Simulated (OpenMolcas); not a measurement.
# Dy³⁺ among point charges: CASSCF levels and susceptibility, part 2 of 2

Aim: the splitting of the states of Dy³⁺ in the field of 3 point charges, its lowest levels with spin-orbit coupling and its magnetic susceptibility.

OpenMolcas 26.06; ANO-RCC-VTZP, DKH2, active space 9 electrons in 7 orbitals (4f), orbitals: highest spin of each parity. Surroundings: 3 point charges of -0.5 e arranged as a planar triangle (D3h), 3.08 Å from the ion.

### 6 State interaction with spin-orbit coupling

Input file a.inp:

```
&RASSI
NrOfJobIphs=3 21 108 40
1 2 3 4 5 6 7 8 9 10 11 12 13 14 15 16 17 18 19 20 21
1 2 3 4 5 6 7 8 9 10 11 12 13 14 15 16 17 18 19 20 21 22 23 24 25 26 27
28 29 30 31 32 33 34 35 36 37 38 39 40 41 42 43 44 45 46 47 48 49 50 51
52 53 54 55 56 57 58 59 60 61 62 63 64 65 66 67 68 69 70 71 72 73 74 75
76 77 78 79 80 81 82 83 84 85 86 87 88 89 90 91 92 93 94 95 96 97 98 99
100 101 102 103 104 105 106 107 108
1 2 3 4 5 6 7 8 9 10 11 12 13 14 15 16 17 18 19 20 21 22 23 24 25 26 27
28 29 30 31 32 33 34 35 36 37 38 39 40
IphNames
JOB001
JOB002
JOB003
EJob
SpinOrbit
DIPRint=1.0
SOCoupling=1000.0
Subsets=2
Property=9
'ANGMOM' 1 'ANGMOM' 2 'ANGMOM' 3 'MLTPL  1' 1 'MLTPL  1' 2 'MLTPL  1' 3
'AMFI' 1 'AMFI' 2 'AMFI' 3
SOProperty=3
'ANGMOM' 1 'ANGMOM' 2 'ANGMOM' 3
```

What it wrote:

```text
SPIN-FREE ENERGIES:
  (Shifted by EMIN (a.u.) =     -12145.8539844214)

 SF State       Relative EMIN(au)   Rel lowest level(eV)    D:o, cm**(-1)      L_eff

     1             0.0000000000        0.0000000000              0.0000         5.0
     2             0.0000569836        0.0015506037             12.5065         5.0
     3             0.0000569836        0.0015506037             12.5065         5.0
     4             0.0002273235        0.0061857887             49.8918         5.0
     5             0.0002273235        0.0061857887             49.8918         5.0
     6             0.0005018721        0.0136566351            110.1482         5.0
     7             0.0005114638        0.0139176379            112.2533         5.0
     8             0.0008792034        0.0239243420            192.9628         5.0
     9             0.0008792034        0.0239243420            192.9628         5.0
    10             0.0013072434        0.0355719039            286.9068         5.0
    11             0.0013072434        0.0355719039            286.9068         5.0
    12             0.0344894586        0.9385059804           7569.5612         3.0
    13             0.0344946356        0.9386468530           7570.6974         3.0
    14             0.0347398835        0.9453203881           7624.5231         3.0
    15             0.0347398835        0.9453203881           7624.5231         3.0
    16             0.0348551605        0.9484572355           7649.8235         3.0
    17             0.0348551605        0.9484572355           7649.8235         3.0
    18             0.0348900798        0.9494074373           7657.4874         3.0
    22             0.1139943534        3.1019443789          25018.8687         6.0
    23             0.1140151309        3.1025097660          25023.4288         6.0
    24             0.1140151309        3.1025097660          25023.4288         6.0
    25             0.1140768141        3.1041882505          25036.9667         6.0
    26             0.1140768141        3.1041882505          25036.9667         6.0
    27             0.1141766759        3.1069056280          25058.8839         6.0
    28             0.1141775688        3.1069299262          25059.0798         6.0
    29             0.1143115639        3.1105761180          25088.4884         6.0
    30             0.1143115639        3.1105761180          25088.4884         6.0
    31             0.1144731771        3.1149738358          25123.9583         6.0
    32             0.1144731771        3.1149738358          25123.9583         6.0
    33             0.1146517579        3.1198332688          25163.1523         6.0
    34             0.1146517673        3.1198335230          25163.1544         6.0
    35             0.1155691227        3.1447960365          25364.4906         3.0
    36             0.1155716265        3.1448641677          25365.0401         3.0
    37             0.1155751724        3.1449606554          25365.8183         3.0
    38             0.1155809188        3.1451170255          25367.0796         3.0
    39             0.1155809188        3.1451170255          25367.0796         3.0
    40             0.1155942870        3.1454807923          25370.0135         3.0
    41             0.1155942870        3.1454807923          25370.0135         3.0
    42             0.1156687426        3.1475068324          25386.3547         9.0
    43             0.1156687493        3.1475070145          25386.3561         9.0
Eigenvalues of complex Hamiltonian:
   -----------------------------------
  (Shifted by EMIN (a.u.) =     -12145.8539844214)

 SO State       Relative EMIN(au)   Rel lowest level(eV)    D:o, cm**(-1)     J-value

     1            -0.0288417158        0.0000000000              0.0000         7.5
     2            -0.0288417158        0.0000000000              0.0000         7.5
     3            -0.0287948856        0.0012743143             10.2780         7.4
     4            -0.0287948856        0.0012743143             10.2780         7.4
     5            -0.0287015854        0.0038131439             30.7551         7.1
     6            -0.0287015854        0.0038131439             30.7551         7.1
     7            -0.0285626011        0.0075950987             61.2586         6.7
     8            -0.0285626011        0.0075950987             61.2586         6.7
     9            -0.0283799169        0.0125661896            101.3532         6.1
    10            -0.0283799169        0.0125661896            101.3532         6.1
    11            -0.0281568202        0.0186369586            150.3172         5.3
    12            -0.0281568202        0.0186369586            150.3172         5.3
    13            -0.0278991615        0.0256482112            206.8668         4.2
    14            -0.0278991615        0.0256482112            206.8668         4.2
    15            -0.0276163583        0.0333436771            268.9349         2.3
    16            -0.0276163583        0.0333436771            268.9349         2.3
    17            -0.0127440967        0.4380385306           3533.0190         6.5
    18            -0.0127440967        0.4380385306           3533.0190         6.5
    19            -0.0126948250        0.4393792817           3543.8329         6.3
    20            -0.0126948250        0.4393792817           3543.8329         6.3
    21            -0.0125968995        0.4420439726           3565.3251         6.0
    22            -0.0125968995        0.4420439726           3565.3251         6.0
    23            -0.0124513266        0.4460052118           3597.2746         5.6
    24            -0.0124513266        0.4460052118           3597.2746         5.6
    25            -0.0122592980        0.4512305758           3639.4200         4.9
    26            -0.0122592980        0.4512305758           3639.4200         4.9
    27            -0.0120216225        0.4576980566           3691.5838         3.8
    28            -0.0120216225        0.4576980566           3691.5838         3.8
    29            -0.0117387443        0.4653955642           3753.6684         2.1
    30            -0.0117387443        0.4653955642           3753.6684         2.1
    31            -0.0011071573        0.7546957846           6087.0320         5.5
    32            -0.0011071573        0.7546957846           6087.0320         5.5
    33            -0.0010530458        0.7561682337           6098.9081         5.3
    34            -0.0010530458        0.7561682337           6098.9081         5.3
    35            -0.0009443854        0.7591250329           6122.7563         5.0
    36            -0.0009443854        0.7591250329           6122.7563         5.0
    37            -0.0007795100        0.7636115225           6158.9423         4.4
    38            -0.0007795100        0.7636115225           6158.9423         4.4
    39            -0.0005542708        0.7697405936           6208.3766         3.5
    40            -0.0005542708        0.7697405936           6208.3766         3.5
    41            -0.0002597187        0.7777557639           6273.0233         1.9
Weights of the five most important spin-orbit-free states for each spin-orbit state.

 SO State  Total energy (au)           Spin-free states, spin, and weights
 -------------------------------------------------------------------------------------------------------
    1        -0.028842       1 2.5  0.3742    2 2.5  0.2326    3 2.5  0.2326    4 2.5  0.0523    5 2.5  0.0523
    2        -0.028842       1 2.5  0.3742    2 2.5  0.2326    3 2.5  0.2326    4 2.5  0.0523    5 2.5  0.0523
    3        -0.028795       1 2.5  0.2425    3 2.5  0.2204    2 2.5  0.2204    4 2.5  0.1122    5 2.5  0.1122
    4        -0.028795       1 2.5  0.2425    3 2.5  0.2204    2 2.5  0.2204    4 2.5  0.1122    5 2.5  0.1122
    5        -0.028702       5 2.5  0.1890    4 2.5  0.1890    3 2.5  0.1690    2 2.5  0.1690    1 2.5  0.0821
    6        -0.028702       5 2.5  0.1890    4 2.5  0.1890    3 2.5  0.1690    2 2.5  0.1690    1 2.5  0.0821
    7        -0.028563       5 2.5  0.2116    4 2.5  0.2116    7 2.5  0.1563    6 2.5  0.1504    3 2.5  0.0759
    8        -0.028563       5 2.5  0.2116    4 2.5  0.2116    7 2.5  0.1563    6 2.5  0.1504    3 2.5  0.0759
    9        -0.028380       7 2.5  0.2359    6 2.5  0.2349    5 2.5  0.1302    4 2.5  0.1302    9 2.5  0.1000
   10        -0.028380       7 2.5  0.2359    6 2.5  0.2349    5 2.5  0.1302    4 2.5  0.1302    9 2.5  0.1000
   11        -0.028157       9 2.5  0.2227    8 2.5  0.2227    7 2.5  0.2101    6 2.5  0.2101   10 2.5  0.0422
   12        -0.028157       9 2.5  0.2227    8 2.5  0.2227    7 2.5  0.2101    6 2.5  0.2101   10 2.5  0.0422
```

Time for these steps: 99 s (1 thread, shared host).

States without spin-orbit coupling:

```tsv
state	degeneracy	E (cm-1)	free-ion L (%)
6A2	1	0	H (100)
6E	2	13	H (100)
6E	2	50	H (100)
6A1	1	110	H (100)
6A2	1	112	H (100)
6E	2	193	H (100)
6E	2	287	H (100)
6A1	1	7570	F (100)
6A2	1	7571	F (100)
6E	2	7625	F (100)
6E	2	7650	F (100)
6A2	1	7657	F (100)
4A1	1	25019	I (100)
4E	2	25023	I (100)
4E	2	25037	I (100)
quartet	2	25059	I (100)
4E	2	25088	I (100)
4E	2	25124	I (100)
quartet	2	25163	I (100)
4A2	1	25364	F (100)
4A2	1	25365	F (99)
4A1	1	25366	F (99)
4E	2	25367	F (100)
4E	2	25370	F (100)
```

With spin-orbit coupling:

```csv
E (cm-1),Degeneracy,Label,2S+1,J,abs mJ (%),g
0.0,2,E1/2,6,7.50,1/2 (100),1.34 10.62 10.62
10.3,2,E3/2,6,7.50,3/2 (100),0.00 0.00 4.01
30.8,2,E1/2,6,7.50,5/2 (100),0.29 0.29 6.67
61.3,2,E1/2,6,7.50,7/2 (100),0.29 0.29 9.33
101.4,2,E3/2,6,7.50,9/2 (100),0.00 0.00 11.99
150.3,2,E1/2,6,7.50,11/2 (100),0.00 0.00 14.64
206.9,2,E1/2,6,7.50,13/2 (100),0.00 0.00 17.28
268.9,2,E3/2,6,7.50,15/2 (100),0.00 0.00 19.91
3533,2,E1/2,6,6.50,1/2 (100),1.29 8.96 8.96
3544,2,E3/2,6,6.50,3/2 (100),0.00 0.00 3.87
3565,2,E1/2,6,6.50,5/2 (100),0.14 0.14 6.45
3597,2,E1/2,6,6.50,7/2 (100),0.14 0.14 9.01
3639,2,E3/2,6,6.50,9/2 (100),0.00 0.00 11.55
3692,2,E1/2,6,6.50,11/2 (100),0.00 0.00 14.08
3754,2,E1/2,6,6.50,13/2 (100),0.00 0.00 16.59
6087,2,E1/2,6,5.50,1/2 (100),1.22 7.25 7.25
6099,2,E3/2,6,5.50,3/2 (100),0.00 0.00 3.67
6123,2,E1/2,6,5.50,5/2 (100),0.12 0.12 6.09
6159,2,E1/2,6,5.50,7/2 (100),0.12 0.12 8.48
6208,2,E3/2,6,5.50,9/2 (100),0.00 0.00 10.84
6273,2,E1/2,6,5.50,11/2 (100),0.00 0.00 13.17
8053,2,E1/2,6,4.50,1/2 (100),1.10 5.42 5.42
8068,2,E3/2,6,4.50,3/2 (100),0.00 0.00 3.30
8098,2,E1/2,6,4.50,5/2 (100),0.08 0.08 5.44
```

The table of states holds 24 of 101 computed; the rest, higher up, is left out. Labels of spin-orbit levels are those of the rotation subgroup (D3 for D3h). Principal g values are given for doublets only; a zero marks a field direction without first-order Zeeman splitting.

Powder χT (cm³ K/mol): 8.98 at 2 K, 11.12 at 5 K, 12.49 at 10 K, 13.27 at 20 K, 13.77 at 50 K, 13.94 at 100 K, 14.00 at 150 K, 14.02 at 200 K, 14.04 at 250 K, 14.05 at 300 K.

Stevens parameters of the J = 15/2 multiplet, 269 cm⁻¹ wide (cm⁻¹): B20 = 1.611e+00, B40 = -2.233e-04, B60 = -2.775e-07, B66 = 3.999e-06.

Orbitals of the lowest block (energies include the constant potential of the surroundings):

```tsv
shell	space	energy (hartree)	mean occupation	⟨r²⟩ (bohr²)
1s	inactive	-1984.7083	2.000	0.000576
2s	inactive	-336.0181	2.000	0.00943
2p	inactive	-298.8295	6.000	0.00764
3s	inactive	-77.4975	2.000	0.0624
3p	inactive	-65.7759	6.000	0.0626
3d	inactive	-50.3228	10.000	0.0527
4s	inactive	-17.0131	2.000	0.317
4p	inactive	-13.0368	6.000	0.357
4d	inactive	-7.4242	10.000	0.431
4f	RAS2		9.000	0.770
5s	inactive	-3.0251	2.000	1.90
5p	inactive	-1.9490	6.000	2.52
```

### 7 Results

This closing draws on all 2 parts.

| quantity | value |
| --- | --- |
| method | CASSCF |
| spin-free ground state | 6A2, 1-fold in its orbital part |
| first state of the same spin within the active space | 6E at 12.5 cm⁻¹ |
| lowest level | 2-fold E1/2, g = 1.34, 10.62, 10.62 |
| next level | 10.3 cm⁻¹ |
| χT at 300 K | 14.05 cm³ K/mol |
| effective moment at 300 K | 10.60 μB |

In words: The spin-free ground state (6A2) comes to 100 % from free-ion H terms and keeps the highest spin of the shell. The quartets, doublets rest on orbitals optimised for another spin in at least one step, which raises them against the optimised states. Not all states of the active space went into the spin-orbit step. High states of lower spin are left out of the spin-orbit mixing, and CASSCF puts spin-flip levels too high. This is an electrostatic model: the charges have no orbitals.

Time and hardware: the OpenMolcas run behind this needed 99 s of wall time on one thread (processor not recorded). Launch command: `OMP_NUM_THREADS=1 MOLCAS_MEM=2252 MOLCAS_PROJECT=a pymolcas a.inp > a.log`.
